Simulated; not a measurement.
Debugging a short molecular-dynamics run of YbBPd₃, space group Pm-3m (Python API).

Notebook, run cell by cell (the value of a cell's last expression is shown):

```python
import json

import dft
import matplotlib.pyplot as plt
import numpy as np
```

```python
vectors = np.array([
    [4.088, 0.0, 0.0],
    [0.0, 4.088, 0.0],
    [0.0, 0.0, 4.088],
])
ybbpd3 = (
    dft.Lattice.of(vectors)
    .atom("Yb", (0.0, 0.0, 0.0))
    .atom("B", (0.5, 0.5, 0.5))
    .atom("Pd", (0.0, 0.5, 0.5))
    .atom("Pd", (0.5, 0.0, 0.5))
    .atom("Pd", (0.5, 0.5, 0.0))
)
```

```python
len(ybbpd3.resolved().sites)
```

    5

```python
# a small cell and a short run: a test of the set-up, no statistics
model = (
    ybbpd3.supercell(2, 1, 1).calculation()
    .functional("pbesol")
    .pseudopotentials("paw")
    .basis(17 * dft.Ha)
    .kpoints(1, 1, 1)
    .occupations(dft.OccupationsMethod.FERMI_DIRAC, width=0.1)
    .scf(max_iterations=60)
    .md("nve", timestep=2.0, steps=12, temperature=1200, initial_velocities="maxwell_boltzmann", seed=676)
)
result = model.run(events_out="events.ndjson")
with open("events.ndjson") as stream:
    events = [json.loads(line) for line in stream]
steps = [e["data"] for e in events if e["event"] == "md_step"]
r = result.report
```

    DeckWarning: md: disabling space-group detection — thermal motion breaks the input geometry's symmetry, so no spatial operation reduces the k-mesh or symmetrises the density; time reversal is kept, [...]

```python
r["kpoints_frac"][:4]
```

    [[0.0, 0.0, 0.0]]

```python
r["mixing_algorithm"], r["preconditioner"], r["eigensolver"]
```

    ('MSR1', 'Kerker', 'band_cg')

```python
for s in steps[::2]:
    print("%3d %7.1f fs  total %.4f eV  T %6.1f K" % (s["step"], s["time_fs"], s["lagrangian_ev"] + s["e_kin_ev"], s["temperature_k"]))
```

      0     0.0 fs  total -69098.9277 eV  T 1200.0 K
      2     4.0 fs  total -69098.9273 eV  T 1148.3 K
      4     8.0 fs  total -69098.9259 eV  T 1020.8 K
      6    12.0 fs  total -69098.9241 eV  T  895.5 K
      8    16.0 fs  total -69098.9234 eV  T  866.2 K
     10    20.0 fs  total -69098.9242 eV  T  976.7 K
     12    24.0 fs  total -69098.9260 eV  T 1187.4 K

```python
temperature = np.array([s["temperature_k"] for s in steps])
print(f"mean temperature of the second half {temperature[len(steps) // 2 :].mean():.1f} K")
```

    mean temperature of the second half 967.0 K

```python
with open("trajectory.xyz", "w") as handle:
    for s in steps[::5]:
        handle.write(f"{len(s['positions_ang'])}\nt = {s['time_fs']} fs\n")
        for site, xyz in zip(result.lattice.sites, s["positions_ang"]):
            handle.write("{} {:.4f} {:.4f} {:.4f}\n".format(site.symbol, *xyz))
```

```python
kept = np.array([s["conserved_ev"] for s in steps], float)
print(f"conserved quantity (thermostat and barostat terms included) drifts by {1000 * (kept[-1] - kept[0]) / len(result.lattice.sites):+.3f} meV/atom")

time = [s["time_fs"] for s in steps]
fig, ax = plt.subplots(figsize=(5, 3))
ax.plot(time, [s["lagrangian_ev"] - steps[0]["lagrangian_ev"] for s in steps], label="potential")
ax.plot(time, [s["e_kin_ev"] for s in steps], label="kinetic")
ax.set(xlabel="time (fs)", ylabel="energy (eV)")
ax.legend()
fig.tight_layout()
fig.savefig("md.png", dpi=100)
```

    conserved quantity (thermostat and barostat terms included) drifts by +0.176 meV/atom

No error stopped it. What is wrong with the input all the same?

The fault: a single k-point is too coarse for this small cell. The correction:

```diff
--- before
+++ after
@@
     .basis(17 * dft.Ha)
-    .kpoints(1, 1, 1)
+    .kpoints(1, 2, 2)
     .occupations(dft.OccupationsMethod.FERMI_DIRAC, width=0.1)
```

The cells in order, each with its output:

(earlier cells as before)

In [4]:
```python
# a small cell and a short run: a test of the set-up, no statistics
model = (
    ybbpd3.supercell(2, 1, 1).calculation()
    .functional("pbesol")
    .pseudopotentials("paw")
    .basis(17 * dft.Ha)
    .kpoints(1, 2, 2)
    .occupations(dft.OccupationsMethod.FERMI_DIRAC, width=0.1)
    .scf(max_iterations=60)
    .md("nve", timestep=2.0, steps=12, temperature=1200, initial_velocities="maxwell_boltzmann", seed=676)
)
result = model.run(events_out="events.ndjson")
with open("events.ndjson") as stream:
    events = [json.loads(line) for line in stream]
steps = [e["data"] for e in events if e["event"] == "md_step"]
r = result.report
```
```text
DeckWarning: md: disabling space-group detection — thermal motion breaks the input geometry's symmetry, so no spatial operation reduces the k-mesh or symmetrises the density; time reversal is kept, so that k and −k are solved as one point where they differ and the mesh holds both, and exact exchange and, on two spinor [...]
```

In [5]:
```python
r["kpoints_frac"][:4]
```
Out [5]:
```text
[[0.0, 0.0, 0.0], [0.0, 0.0, -0.5], [0.0, -0.5, 0.0], [0.0, -0.5, -0.5]]
```

In [6]:
```python
r["mixing_algorithm"], r["preconditioner"], r["eigensolver"]
```
Out [6]:
```text
('MSR1', 'Resta', 'band_cg')
```

In [7]:
```python
for s in steps[::2]:
    print("%3d %7.1f fs  total %.4f eV  T %6.1f K" % (s["step"], s["time_fs"], s["lagrangian_ev"] + s["e_kin_ev"], s["temperature_k"]))
```
```text
  0     0.0 fs  total -69101.1732 eV  T 1200.0 K
  2     4.0 fs  total -69101.1719 eV  T 1105.6 K
  4     8.0 fs  total -69101.1686 eV  T  892.9 K
  6    12.0 fs  total -69101.1663 eV  T  726.1 K
  8    16.0 fs  total -69101.1671 eV  T  722.5 K
 10    20.0 fs  total -69101.1701 eV  T  842.4 K
 12    24.0 fs  total -69101.1725 eV  T  935.3 K
```

In [8]:
```python
temperature = np.array([s["temperature_k"] for s in steps])
print(f"mean temperature of the second half {temperature[len(steps) // 2 :].mean():.1f} K")
```
```text
mean temperature of the second half 800.9 K
```

In [9]:
```python
with open("trajectory.xyz", "w") as handle:
    for s in steps[::5]:
        handle.write(f"{len(s['positions_ang'])}\nt = {s['time_fs']} fs\n")
        for site, xyz in zip(result.lattice.sites, s["positions_ang"]):
            handle.write("{} {:.4f} {:.4f} {:.4f}\n".format(site.symbol, *xyz))
```

In [10]:
```python
kept = np.array([s["conserved_ev"] for s in steps], float)
print(f"conserved quantity (thermostat and barostat terms included) drifts by {1000 * (kept[-1] - kept[0]) / len(result.lattice.sites):+.3f} meV/atom")

time = [s["time_fs"] for s in steps]
fig, ax = plt.subplots(figsize=(5, 3))
ax.plot(time, [s["lagrangian_ev"] - steps[0]["lagrangian_ev"] for s in steps], label="potential")
ax.plot(time, [s["e_kin_ev"] for s in steps], label="kinetic")
ax.set(xlabel="time (fs)", ylabel="energy (eV)")
ax.legend()
fig.tight_layout()
fig.savefig("md.png", dpi=100)
```
```text
conserved quantity (thermostat and barostat terms included) drifts by +0.061 meV/atom
```

File `trajectory.xyz` afterwards:
```text
10
t = 0.0 fs
Yb 0.0000 0.0000 0.0000
B 2.0440 2.0440 2.0440
Pd 0.0000 2.0440 2.0440
Pd 2.0440 0.0000 2.0440
Pd 2.0440 2.0440 0.0000
Yb 4.0880 0.0000 0.0000
B 6.1320 2.0440 2.0440
Pd 4.0880 2.0440 2.0440
Pd 6.1320 0.0000 2.0440
Pd 6.1320 2.0440 0.0000
10
t = 10.0 fs
Yb 0.0284 -0.0391 -0.0014
B 2.1490 1.9136 2.1330
Pd -0.0215 2.0677 2.0257
Pd 2.0260 0.0075 2.0369
Pd 2.0818 2.0617 0.0061
Yb 4.0491 0.0063 0.0078
B 6.0183 2.1059 1.9781
Pd 4.1245 2.0201 2.0581
Pd 6.1277 0.0472 2.0158
Pd 6.1196 2.0321 0.0207
10
t = 20.0 fs
Yb 0.0552 -0.0762 -0.0036
B 2.1291 1.9257 2.1471
Pd -0.0404 2.0903 2.0079
Pd 2.0062 -0.0008 2.0295
Pd 2.1162 2.0787 0.0212
Yb 4.0123 0.0119 0.0153
B 6.0893 2.1730 1.9931
Pd 4.1519 1.9972 2.0734
Pd 6.1259 0.0927 1.9895
Pd 6.1094 2.0214 0.0302
```

Reading the output:
- Total energies depend on the potentials; only differences at equal settings carry meaning.
- Semilocal functionals put the nearly full 4f shell of Yb too close to the Fermi level.
- For a metal this mesh is far too coarse, so the numbers only illustrate the procedure.
- The starting cell is as deposited in a crystallographic database; the results hold for this polymorph, which needn't be the stable one.
- Warnings are shown shortened and without file and line.
- A small cell, a coarse mesh and a very short run: it shows the set-up and gives no equilibrium averages.
- It ran for 110 s on 1 thread of AMD EPYC 7571, on a shared host, peak memory 0.62 GiB.
